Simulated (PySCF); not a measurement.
# C2H8BN (SMILES BNCC) at TPSSh/6-31+G(d) (spherical functions)

What is the vertical ionisation energy of C2H8BN at TPSSh/6-31+G* (spherical functions)? The job is set up through a Python script.

Program for the calculation: PySCF 2.14.0.

### Step 1. The system as given

C2H8BN has 12 atoms, charge 0, and is taken as a singlet. SMILES: `BNCC`. The shape is that of a PBE0-D4/def2-TZVP optimisation. This is one conformer, not always the lowest.

Bond lengths: B1–N2 1.383 Å, N2–C3 1.448 Å, C3–C4 1.517 Å, B1–H5 1.197 Å, B1–H6 1.199 Å, N2–H7 1.009 Å, C3–H8 1.092 Å, C3–H9 1.097 Å, C4–H10 1.094 Å, C4–H11 1.093 Å, C4–H12 1.092 Å. Some angles: B1–N2–C3 127.1°, N2–C3–C4 112.7°, B1–N2–H7 119.3°, C3–N2–H7 113.6°, N2–B1–H5 118.9°, N2–B1–H6 118.9°, N2–C3–H8 107.3°, N2–C3–H9 109.8°, C4–C3–H8 110.4°, C4–C3–H9 109.7°.

### Step 2. The energy at TPSSh/6-31+G(d) (spherical functions)

calc.py reads:

```python
from pyscf import gto, dft

system = gto.M(
    atom=[
    ('B', (-1.707200, 1.011600, 0.310500)),
    ('N', (-0.337500, 0.821100, 0.292300)),
    ('C', (0.374100, -0.425200, 0.483000)),
    ('C', (1.168100, -0.838400, -0.742300)),
    ('H', (-2.141500, 2.111000, 0.119800)),
    ('H', (-2.420900, 0.070900, 0.517500)),
    ('H', (0.267900, 1.608000, 0.110300)),
    ('H', (-0.367500, -1.187600, 0.730000)),
    ('H', (1.045000, -0.340600, 1.346300)),
    ('H', (1.910500, -0.079600, -1.005500)),
    ('H', (1.700800, -1.774800, -0.560500)),
    ('H', (0.508200, -0.976500, -1.601400)),
],
    basis='6-31+g*',
    charge=0,
    verbose=4,
    max_memory=1860,
    spin=0,
)

mf = dft.RKS(system)
mf.xc = 'tpssh'
mf.conv_tol = 1e-10
mf.grids.level = 4
mf.kernel()
if not mf.converged:
    mf = mf.newton().run(mf.mo_coeff, mf.mo_occ)

e_tot = mf.e_tot
print('E = %.10f Eh' % e_tot)
```

Command:

```
$ OMP_NUM_THREADS=1 python calc.py
```

The log of the run:

```text
PySCF version 2.14.0

[INPUT] num. atoms = 12
[INPUT] num. electrons = 32
[INPUT] charge = 0
[INPUT] spin (= nelec alpha-beta = 2S) = 0
[INPUT] symmetry False subgroup None
[INPUT] Mole.unit = angstrom
[INPUT] Symbol           X                Y                Z      unit          X                Y                Z       unit  Magmom
[INPUT]  1 B     -1.707200000000   1.011600000000   0.310500000000 AA   -3.226140439857   1.911646947610   0.586759961677 Bohr   0.0
[INPUT]  2 N     -0.337500000000   0.821100000000   0.292300000000 AA   -0.637782567041   1.551654120880   0.552366946210 Bohr   0.0
[INPUT]  3 C      0.374100000000  -0.425200000000   0.483000000000 AA    0.706946543200  -0.803511548165   0.912737718165 Bohr   0.0
[INPUT]  4 C      1.168100000000  -0.838400000000  -0.742300000000 AA    2.207389086104  -1.584346382835  -1.402743702265 Bohr   0.0
[INPUT]  5 H     -2.141500000000   2.111000000000   0.119800000000 AA   -4.046848495756   3.989211848957   0.226389189723 Bohr   0.0
[INPUT]  6 H     -2.420900000000   0.070900000000   0.517500000000 AA   -4.574837974960   0.133981582232   0.977933269462 Bohr   0.0
[INPUT]  7 H      0.267900000000   1.608000000000   0.110300000000 AA    0.506257628771   3.038679608301   0.208436791540 Bohr   0.0
[INPUT]  8 H     -0.367500000000  -1.187600000000   0.730000000000 AA   -0.694474350778  -2.244238745533   1.379500070932 Bohr   0.0
[INPUT]  9 H      1.045000000000  -0.340600000000   1.346300000000 AA    1.974763800170  -0.643640718027   2.544138281502 Bohr   0.0
[INPUT] 10 H      1.910500000000  -0.079600000000  -1.005500000000 AA    3.610321760982  -0.150422199515  -1.900119618250 Bohr   0.0
[INPUT] 11 H      1.700800000000  -1.774800000000  -0.560500000000 AA    3.214046192660  -3.353885925878  -1.059191492819 Bohr   0.0
[INPUT] 12 H      0.508200000000  -0.976500000000  -1.601400000000 AA    0.960358816504  -1.845317560638  -3.026207415878 Bohr   0.0

nuclear repulsion = 118.235334662241
number of shells = 48
number of NR pGTOs = 156
number of NR cGTOs = 88
basis = 6-31+g*
ecp = {}

******** <class 'pyscf.dft.rks.RKS'> ********
method = RKS
initial guess = minao
damping factor = 0
level_shift factor = 0
DIIS = <class 'pyscf.scf.diis.CDIIS'>
diis_start_cycle = 1
diis_space = 8
diis_damp = 0
SCF conv_tol = 1e-10
SCF conv_tol_grad = None
SCF max_cycles = 50
direct_scf = True
direct_scf_tol = 1e-13
XC library pyscf.dft.libxc version 7.0.0
    S. Lehtola, C. Steigemann, M. J.T. Oliveira, and M. A.L. Marques.,  SoftwareX 7, 1–5 (2018)
XC functionals = tpssh
radial grids:
    Treutler-Ahlrichs [JCP 102, 346 (1995); DOI:10.1063/1.469408] (M4) radial grids

becke partition: Becke, JCP 88, 2547 (1988); DOI:10.1063/1.454033
pruning grids: <function nwchem_prune>
grids dens level: 4
symmetrized grids: False
atomic radii adjust function: <function treutler_atomic_radii_adjust>
small_rho_cutoff = 0
Set gradient conv threshold to 1e-05
Initial guess from minao.
tot grids = 238864
init E= -160.729971517267
  HOMO = -0.322879119012275  LUMO = -0.0783406732534884  gap/eV = 6.65423
cycle= 1 E= -160.635375410588  delta_E= 0.0946  |g|= 0.383  |ddm|= 2.78
  HOMO = -0.192953397601511  LUMO = 0.0122894525970869  gap/eV = 5.58494
cycle= 2 E= -160.624479098296  delta_E= 0.0109  |g|= 0.449  |ddm|= 0.913
  HOMO = -0.266739827475404  LUMO = -0.00444518296519947  gap/eV = 7.13740
cycle= 3 E= -160.675022984109  delta_E= -0.0505  |g|= 0.0948  |ddm|= 0.519
  HOMO = -0.259128421249562  LUMO = -0.00700086236032016  gap/eV = 6.86074
cycle= 4 E= -160.677142221861  delta_E= -0.00212  |g|= 0.0252  |ddm|= 0.111
  HOMO = -0.260156792721953  LUMO = -0.00696571219705966  gap/eV = 6.88968
cycle= 5 E= -160.677283859177  delta_E= -0.000142  |g|= 0.00679  |ddm|= 0.0264
  HOMO = -0.259683373574059  LUMO = -0.00642334142423717  gap/eV = 6.89156
cycle= 6 E= -160.677295157206  delta_E= -1.13e-05  |g|= 0.00154  |ddm|= 0.00922
  HOMO = -0.25984782121425  LUMO = -0.00654582856702479  gap/eV = 6.89270
cycle= 7 E= -160.677295818446  delta_E= -6.61e-07  |g|= 0.00023  |ddm|= 0.00216
  HOMO = -0.259859322652789  LUMO = -0.00654286528197989  gap/eV = 6.89309
cycle= 8 E= -160.677295831638  delta_E= -1.32e-08  |g|= 6.44e-05  |ddm|= 0.000409
  HOMO = -0.259856204265033  LUMO = -0.00654058516982303  gap/eV = 6.89307
cycle= 9 E= -160.677295832598  delta_E= -9.6e-10  |g|= 1.66e-05  |ddm|= 7.85e-05
  HOMO = -0.259856142002071  LUMO = -0.00654110678437902  gap/eV = 6.89305
cycle= 10 E= -160.677295832669  delta_E= -7.03e-11  |g|= 1.18e-06  |ddm|= 2.93e-05
  HOMO = -0.259856216765004  LUMO = -0.00654125888963497  gap/eV = 6.89305
Extra cycle  E= -160.677295832669  delta_E= -7.39e-13  |g|= 8.67e-07  |ddm|= 4.92e-06
converged SCF energy = -160.677295832669
E = -160.6772958327 Eh
```

It took 33 s on 1 thread of Arm Neoverse V1, shared host; peak memory 0.48 GiB.

### Step 3. The doublet cation

input.py reads:

```python
from pyscf import gto, dft

system = gto.M(
    atom='''
B     -3.226140     1.911647     0.586760
N     -0.637783     1.551654     0.552367
C      0.706947    -0.803512     0.912738
C      2.207389    -1.584346    -1.402744
H     -4.046848     3.989212     0.226389
H     -4.574838     0.133982     0.977933
H      0.506258     3.038680     0.208437
H     -0.694474    -2.244239     1.379500
H      1.974764    -0.643641     2.544138
H      3.610322    -0.150422    -1.900120
H      3.214046    -3.353886    -1.059191
H      0.960359    -1.845318    -3.026207
''',
    max_memory=1860,
    charge=1,
    spin=1,
    basis='6-31+g*',
    verbose=3,
    unit='bohr',
)

mf = dft.UKS(system, xc='tpssh')
mf.conv_tol = 1e-10
mf.grids.level = 4
mf.kernel()
if not mf.converged:
    mf = mf.newton().run(mf.mo_coeff, mf.mo_occ)

energy = mf.e_tot
print('E = %.10f Eh' % energy)
```

Command:

```
$ OMP_NUM_THREADS=1 python input.py
```

The log of the run:

```text
WARN: HOMO -0.322879209157104 >= LUMO -0.322879209157106

converged SCF energy = -160.314816809996  <S^2> = 0.75429739  2S+1 = 2.0042928
E = -160.3148168100 Eh
```

Wall time 83 s (1 thread of Arm Neoverse V1, shared host); peak memory 0.51 GiB.

### Step 4. Results

At TPSSh/6-31+G* (spherical functions):

```
                                          quantity          value
                      singlet C2H8BN: total energy  -160.67730 Eh
                     singlet C2H8BN: dipole moment         2.19 D
                       singlet C2H8BN: HOMO energy       -7.07 eV
                       singlet C2H8BN: LUMO energy       -0.18 eV
                     singlet C2H8BN: HOMO–LUMO gap        6.89 eV
                      doublet cation: total energy  -160.31482 Eh
doublet cation: HOMO energy (highest over α and β)      -14.35 eV
 doublet cation: LUMO energy (lowest over α and β)      -12.63 eV
                              doublet cation: ⟨S²⟩          0.754
vertical ionisation energy (to the doublet cation)       9.864 eV
```

What this shows: The vertical ionisation energy comes to 9.86 eV (952 kJ/mol). The negative HOMO energy of the first species, 7.07 eV, lies 2.79 eV below that difference. Mulliken charges (doublet cation) run from -0.66 on C4 to +0.48 on H7; in a basis this large or diffuse they mean little.
